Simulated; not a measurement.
# FeCo3: convergence and cost, part 2 of 4

Aim, for FeCo3: sweep the ratio of density to wavefunction cutoff, then make a cell with atoms moved and axes strained at random.

DFT PBEsol, scalar-relativistic, plane waves, PAW. Earlier steps stand in the parts before.

**4. Ratio of density to wavefunction cutoff set to 3**

input.yaml

```yaml
crystal:
  lattice:
    - [2.46601, 0.0, 0.0]
    - [0.0, 2.46601, 0.0]
    - [0.0, 0.0, 7.063459]
  atoms:
    - { symbol: Fe, position: [0.0, 0.0, 0.0], spin: 2.67 }
    - { symbol: Co, position: [0.5, 0.5, 0.745404], spin: 1.82 }
    - { symbol: Co, position: [0.0, 0.0, 0.5], spin: 1.9 }
    - { symbol: Co, position: [0.5, 0.5, 0.254596], spin: 1.82 }
basis:
  ecutwfc: 420
  ecutrho_ratio: 3
kpoints:
  mp_grid: { grid: [16, 16, 6] }
hamiltonian:
  xc: pbesol
scf:
  occupations: { method: gaussian, width: 0.1 }
output:
  forces: true
  stress: true
  eigenvalues: true
  populations: true
magnetization:
  spin_polarized: true
```

Run with:

```sh
dft run input.yaml --threads 1 --pin off --max-ram 2560MiB --backend cpu --events-out ev --progress --plain --runs-dir out
```

The program printed:

```text
Warning: basis.ecutrho_ratio = 3 (ecutrho = 1260 eV) is below the records' recommended 1680 eV
settings of this run that can trade accuracy for cost: basis.ecutrho_ratio < 4. Do not mix this run's numbers with those of runs without the same settings; the input reference describes each key
Warning: RAYON_NUM_THREADS=1 ignored (pool sized by the plan → 1); use --threads N
Engine: dft, x86_64-unknown-linux-gnu
Pseudopotentials: kind: paw
Pseudopotential: Fe, paw, valence charge 16, recommended cutoff 420 eV (normal), Fe.paw
Pseudopotential: Co, paw, valence charge 17, recommended cutoff 420 eV (normal), Co.paw
Functional definition: PBEsol
  exchange = pbesol_x
  correlation = pbesol_c
Crystal: 4 atoms, lattice volume = 42.954 Å³
Basis set: ecut = 420 eV, 807 PW (Γ), exchange–correlation on 32×32×96 points (8 copies of the dense FFT grid, shifted against one another)
Bands: 46, of which v1, the nominal top of the filled ones, is band 34 counted from 1 (33 counted from 0)
Symmetry: 16 space group operations
Space group: P4/mmm (ITA 123), of the structure as read, at distance tolerance 3.5e-5 Å
Magnetic group: BNS 123.339 (UNI 999), of the structure as read, at distance tolerance 3.5e-5 Å
k-points: 180 of 1536
Non-local potential: Fe, projectors of the file, l = 0: 3, l = 1: 2, l = 2: 3, l = 3: 1
Non-local potential: Co, projectors of the file, l = 0: 3, l = 1: 2, l = 2: 3, l = 3: 1
PAW form: soft (Blöchl's): semilocal exchange-correlation on the pseudo side does not see the compensation charge
PAW frozen core: Fe, regenerated for the run's functional, and the local potential with it (the file was generated under x = pbe(κ = 0.804, μ = 0.2195149727645171), c = pbe(β = 0.06672455060314922))
PAW frozen core: Co, regenerated for the run's functional, and the local potential with it (the file was generated under x = pbe(κ = 0.804, μ = 0.2195149727645171), c = pbe(β = 0.06672455060314922))
PAW one-centre angular grid: Fe, 590 points (default); XC on 64 Gauss nodes
PAW one-centre angular grid: Co, 590 points (default); XC on 64 Gauss nodes
Initial density: superposition of atomic densities (chi_scale 0.1, normalization cell)
Starting moments: Σ|m| = 8.21 μB on 4 of 4 sites
Initial wavefunctions: pseudopotential atomic-orbital guess
Functional: x = pbesol(κ = 0.804, μ = 0.12345679012345678), c = pbesol(β = 0.046)
SCF iter   1: F=—  HF=-19727.392994 eV  |F-HF|=—  |Δ(HF+E_count)|=         —  Δρ=9.06e-2 (↑8.23e-2 ↓9.06e-2)  dr2=6.69e0  dr2_m=3.59e-1  M=6.994 μB ∫|m|=7.169 μB  β_m=0.30  ethr=3.10e-3  ⟨swp⟩=5.6  Hψ=53550  notcnv=0  defer=303
Mixer restart at iter 1: flushing history
preconditioner: auto → Kerker (q_TF=auto, 2.938 Å⁻¹)  [metal: Δε(μ)=0.002 eV  Ē_g=9.038 eV  σ=0.100 eV  W_gap=0.01  n_scr=18 (ndim 8)  ℏωp=33.5 eV  f_vac=0.000  D(μ)=5.55/eV (n_scr^D=74)]
spin=Collinear: Kerker preconditioning applied to the charge; magnetization (m = ρ↑ − ρ↓) channel mixes plain (no charge-response kernel on spin).
SCF iter   2: F=—  HF=-19725.076465 eV  |F-HF|=—  |Δ(HF+E_count)|=    2.32e0  Δρ=4.43e-2 (↑1.48e-2 ↓4.43e-2)  dr2=5.13e-1  dr2_m=2.76e-1  M=7.492 μB ∫|m|=7.734 μB  β_m=0.35  ethr=3.10e-3  ⟨swp⟩=2.1  Hψ=27864  notcnv=0  defer=1639
SCF iter   3: F=—  HF=-19726.081345 eV  |F-HF|=—  |Δ(HF+E_count)|=    1.00e0  Δρ=2.08e-2 (↑2.08e-2 ↓1.69e-2)  dr2=3.65e-2  dr2_m=1.18e-1  M=7.469 μB ∫|m|=7.782 μB  β_m=0.55  ethr=7.66e-4  ⟨swp⟩=2.0  Hψ=19954  notcnv=0  defer=1639
SCF iter   4: F=—  HF=-19727.301415 eV  |F-HF|=—  |Δ(HF+E_count)|=    1.22e0  Δρ=1.92e-2 (↑1.92e-2 ↓1.02e-2)  dr2=1.35e-1  dr2_m=3.47e-2  M=7.369 μB ∫|m|=7.760 μB  β_m=0.78  ethr=5.44e-5  ⟨swp⟩=2.0  Hψ=31669  notcnv=0  defer=1637
SCF iter   5: F=—  HF=-19727.681551 eV  |F-HF|=—  |Δ(HF+E_count)|=   3.80e-1  Δρ=1.40e-2 (↑1.40e-2 ↓3.60e-3)  dr2=7.00e-2  dr2_m=1.58e-2  M=7.323 μB ∫|m|=7.762 μB  β_m=0.67  ethr=5.44e-5  ⟨swp⟩=2.0  Hψ=31836  notcnv=0  defer=1637
SCF iter   6: F=—  HF=-19727.690518 eV  |F-HF|=—  |Δ(HF+E_count)|=   8.97e-3  Δρ=5.17e-3 (↑5.17e-3 ↓2.05e-3)  dr2=1.34e-2  dr2_m=2.63e-3  M=7.281 μB ∫|m|=7.727 μB  β_m=0.74  ethr=5.44e-5  ⟨swp⟩=2.0  Hψ=28947  notcnv=0  defer=1650
SCF iter   7: F=—  HF=-19727.692064 eV  |F-HF|=—  |Δ(HF+E_count)|=   1.55e-3  Δρ=1.56e-3 (↑1.56e-3 ↓1.26e-3)  dr2=1.00e-3  dr2_m=5.22e-4  M=7.279 μB ∫|m|=7.732 μB  β_m=0.77  ethr=2.00e-5  ⟨swp⟩=2.1  Hψ=21450  notcnv=0  defer=1651
SCF iter   8: F=—  HF=-19727.692788 eV  |F-HF|=—  |Δ(HF+E_count)|=   7.24e-4  Δρ=7.99e-4 (↑7.99e-4 ↓6.18e-4)  dr2=7.88e-4  dr2_m=6.48e-5  M=7.278 μB ∫|m|=7.735 μB  β_m=0.89  ethr=1.50e-6  ⟨swp⟩=2.1  Hψ=20825  notcnv=0  defer=1651
SCF iter   9: F=—  HF=-19727.692812 eV  |F-HF|=—  |Δ(HF+E_count)|=   2.42e-5  Δρ=6.83e-4 (↑5.74e-4 ↓6.83e-4)  dr2=3.43e-4  dr2_m=1.48e-5  M=7.275 μB ∫|m|=7.733 μB  β_m=0.70  ethr=1.18e-6  ⟨swp⟩=2.0  Hψ=22013  notcnv=0  defer=1651
SCF iter  10: F=—  HF=-19727.692741 eV  |F-HF|=—  |Δ(HF+E_count)|=   7.15e-5  Δρ=2.54e-4 (↑2.54e-4 ↓2.42e-4)  dr2=5.82e-5  dr2_m=3.64e-6  M=7.273 μB ∫|m|=7.732 μB  β_m=0.78  ethr=5.13e-7  ⟨swp⟩=2.0  Hψ=26270  notcnv=0  defer=1651
SCF iter  11: F=—  HF=-19727.692763 eV  |F-HF|=—  |Δ(HF+E_count)|=   2.25e-5  Δρ=1.41e-4 (↑6.43e-5 ↓1.41e-4)  dr2=1.47e-5  dr2_m=9.07e-7  M=7.274 μB ∫|m|=7.733 μB  β_m=0.89  ethr=8.68e-8  ⟨swp⟩=2.0  Hψ=21100  notcnv=0  defer=1651
SCF iter  12: F=—  HF=-19727.692767 eV  |F-HF|=—  |Δ(HF+E_count)|=   3.39e-6  Δρ=4.20e-5 (↑2.12e-5 ↓4.20e-5)  dr2=1.25e-6  dr2_m=9.38e-8  M=7.274 μB ∫|m|=7.733 μB  β_m=0.93  ethr=2.20e-8  ⟨swp⟩=1.8  Hψ=19576  notcnv=0  defer=1651
SCF iter  13: F=—  HF=-19727.692767 eV  |F-HF|=—  |Δ(HF+E_count)|=   1.23e-7  Δρ=2.05e-5 (↑2.05e-5 ↓2.04e-5)  dr2=3.47e-7  dr2_m=2.73e-8  M=7.275 μB ∫|m|=7.733 μB  β_m=0.89  ethr=1.87e-9  ⟨swp⟩=2.2  Hψ=24810  notcnv=0  defer=1651
SCF iter  14: F=—  HF=-19727.692767 eV  |F-HF|=—  |Δ(HF+E_count)|=   6.92e-8  Δρ=1.59e-5 (↑6.41e-6 ↓1.59e-5)  dr2=1.43e-7  dr2_m=1.43e-8  M=7.274 μB ∫|m|=7.733 μB  β_m=0.95  ethr=5.18e-10  ⟨swp⟩=2.1  Hψ=22092  notcnv=0  defer=1651
SCF iter  15: F=—  HF=-19727.692767 eV  |F-HF|=—  |Δ(HF+E_count)|=   1.04e-8  Δρ=1.09e-5 (↑1.09e-5 ↓9.11e-6)  dr2=1.22e-7  dr2_m=7.50e-9  M=7.275 μB ∫|m|=7.733 μB  β_m=0.81  ethr=2.13e-10  ⟨swp⟩=2.0  Hψ=23873  notcnv=0  defer=1651
SCF iter  16: F=—  HF=-19727.692767 eV  |F-HF|=—  |Δ(HF+E_count)|=   1.51e-8  Δρ=1.80e-6 (↑1.80e-6 ↓1.44e-6)  dr2=1.60e-9  dr2_m=3.53e-10  M=7.275 μB ∫|m|=7.733 μB  β_m=0.86  ethr=1.82e-10  ⟨swp⟩=2.0  Hψ=19910  notcnv=0  defer=1651
SCF iter  17: F=-19727.692767 eV  HF=-19727.692767 eV  |F-HF|=8.61e-9  |Δ(HF+E_count)|=   1.04e-9  Δρ=4.07e-6 (↑9.81e-7 ↓4.07e-6)  dr2=9.73e-9  dr2_m=1.01e-9  M=7.275 μB ∫|m|=7.733 μB  ethr=2.39e-12  ⟨swp⟩=5.8  Hψ=63283  notcnv=0
SCF 1 converged in 17 iterations: F = -19727.692767 eV  dr2 = 9.73e-9
SCF converged after 17 iterations
Magnetization: 7.2745 μB (37.1373 up, 29.8627 down)
Absolute magnetization: 7.7347 μB (∫|ρ↑−ρ↓|, with the PAW one-centre terms)
Spin contamination: 0.1023 ħ² per cell (⟨S²⟩ above its minimum at these occupations)
Per-site moments (μB) at R_I (Å): [(2.4261134831737468, 1.0172291249999998), (1.6580748599353685, 1.014220151917746), (1.724791567531401, 1.014220151917746), (1.658074859935368, 1.014220151917746)]
Free energy (F): -19727.692767 eV
Harris-Foulkes:  -19727.692767 eV  (|F-HF|=8.61e-9)
Internal energy: -19727.671426 eV  (E = F + TS)
E sigma→0 (E₀):  -19727.682096 eV
Entropy (-TS):   -0.021341 eV (-5.335 meV/atom)
Fermi energy:    19.044697 eV
--- Per-component energies (eV) ---
  E_band       = -916.692728
  E_kinetic    = 1714.233702
  E_local      = -10485.362393  (includes V_loc(G=0)·N_el)
  E_nonlocal   = 1587.081638
  E_hartree    = 4395.959378
  E_xc         = -591.214518
  E_vxc        = -766.092146  (∫ρ·V_xc dr)
  E_paw        = -5782.809824  (= ΣΔE_a)
  E_vpaw       = -1758.473780  (= ΣTr[D̂ρ^β])
  E_aug_tail   = -0.000312  (compensation charges beyond the density's cutoff)
  E_ewald      = -10566.303556
  E_core_change = 0.744459  (= ΣΔE_core)
  E_smearing   = -0.021341  (= −TS)
  E_closure    = -0.000000  (closes the sum)
  Σ components = -19727.692767   (vs F -19727.692767, Δ=0.00e0)
--- Forces (eV/Å), atoms counted from 1 ---
  atom   1  Fe     0.00000000     0.00000000     0.00000000
  atom   2  Co     0.00000000     0.00000000    -0.16271579
  atom   3  Co    -0.00000000     0.00000000     0.00000000
  atom   4  Co     0.00000000     0.00000000     0.16271579
  max |Σ_I F_I| component: 2.78e-17 eV/Å
--- Stress (GPa, compression-positive) ---
       -2.483163       0.000000       0.000000
        0.000000      -2.483163       0.000000
        0.000000       0.000000      -2.860733
  P = ⅓ Tr σ = -2.6090 GPa (-26.090 kbar)
--- Band table (eV; the first three rows and the last of 360) ---
  k-point 0 ↑: bands = ["-76.8309", "-76.6776", "-76.6719", "-68.8756", "-40.3003", "-40.1222", "-40.1222", "-40.0524", "-39.9932", "-39.9828", "-39.9828", "-39.9666", "-39.9666", "-35.0830", "-34.8828", "-34.8828", "9.8598", "12.6735", "12.6957", "13.6386", "14.3317", "15.2973", "15.3067", "16.3601", "16.4133", "16.4133", "16.8043", "16.8220", "17.4023", "17.4023", "17.4759", "17.4759", "17.4837", "17.5112", "17.9107", "18.0219", "18.4378", "18.7888", "18.7888", "21.3162", "28.6540", "34.0931", "34.0931", "38.5085", "38.5346", "38.5346"]
  k-point 1 ↑: bands = ["-76.8310", "-76.6776", "-76.6719", "-68.8756", "-40.3002", "-40.1222", "-40.1222", "-40.0528", "-39.9928", "-39.9829", "-39.9829", "-39.9666", "-39.9666", "-35.0830", "-34.8828", "-34.8828", "9.9512", "11.9688", "13.2782", "13.6577", "14.3610", "15.0492", "15.5633", "16.3221", "16.4406", "16.4406", "16.8458", "17.0489", "17.1603", "17.1603", "17.4477", "17.5195", "17.7410", "17.7410", "17.8618", "18.0717", "18.4287", "18.7359", "18.7359", "20.8715", "29.2325", "34.2380", "34.2380", "36.6273", "37.3627", "37.3627"]
  k-point 2 ↑: bands = ["-76.8310", "-76.6777", "-76.6718", "-68.8756", "-40.3001", "-40.1222", "-40.1222", "-40.0537", "-39.9921", "-39.9831", "-39.9831", "-39.9664", "-39.9664", "-35.0830", "-34.8828", "-34.8828", "10.2197", "11.2779", "13.6057", "13.7079", "14.4440", "14.8259", "15.8136", "16.2118", "16.5165", "16.5165", "16.9303", "16.9303", "16.9984", "17.3428", "17.5389", "17.6855", "17.7968", "18.0377", "18.0377", "18.1386", "18.4072", "18.5885", "18.5885", "19.8500", "30.6620", "34.5599", "34.6602", "34.6602", "36.2767", "36.2767"]
  k-point 179 ↓: bands = ["-74.6945", "-74.6235", "-74.6234", "-65.9859", "-38.3053", "-38.3053", "-38.1884", "-38.1884", "-38.1545", "-38.1317", "-38.1317", "-38.0674", "-38.0667", "-32.4140", "-32.4140", "-32.2174", "15.2033", "15.2788", "15.4297", "15.6642", "15.8633", "15.8633", "16.1759", "16.1759", "18.6768", "18.6768", "18.8996", "18.8996", "19.8571", "19.8663", "20.0411", "20.4696", "20.5211", "20.5215", "20.7803", "21.6748", "24.2931", "24.2931", "24.4033", "24.4033", "29.8670", "29.9142", "30.2807", "30.4392", "31.5236", "31.5236"]
--- Löwdin populations: 4 sites ---
  site symbol       q [e]    m [muB]
     0     Fe     15.7937     2.4864
     1     Co     16.7671     1.6534
     2     Co     16.7715     1.7137
     3     Co     16.7671     1.6534
  spilling = 0.013440 (of n_electrons = 67.000000)
settings of this run that can trade accuracy for cost: basis.ecutrho_ratio < 4. Do not mix this run's numbers with those of runs without the same settings; the input reference describes each key
```

It took 64 s on 1 thread of Intel Xeon 6975P-C (Granite Rapids), shared host; peak memory 0.94 GiB.

This run gives -4931.9205 eV/atom at zero smearing, pressure -2.61 GPa, largest force 0.163 eV/Å and no gap on the mesh. Site moments in spheres: Fe +2.43, Co +1.66 (×2), Co +1.72 μB; cell moment 7.27 μB. The log warns that the cutoff lies under the recommended one.

(Part 2 of 4 ends here.)
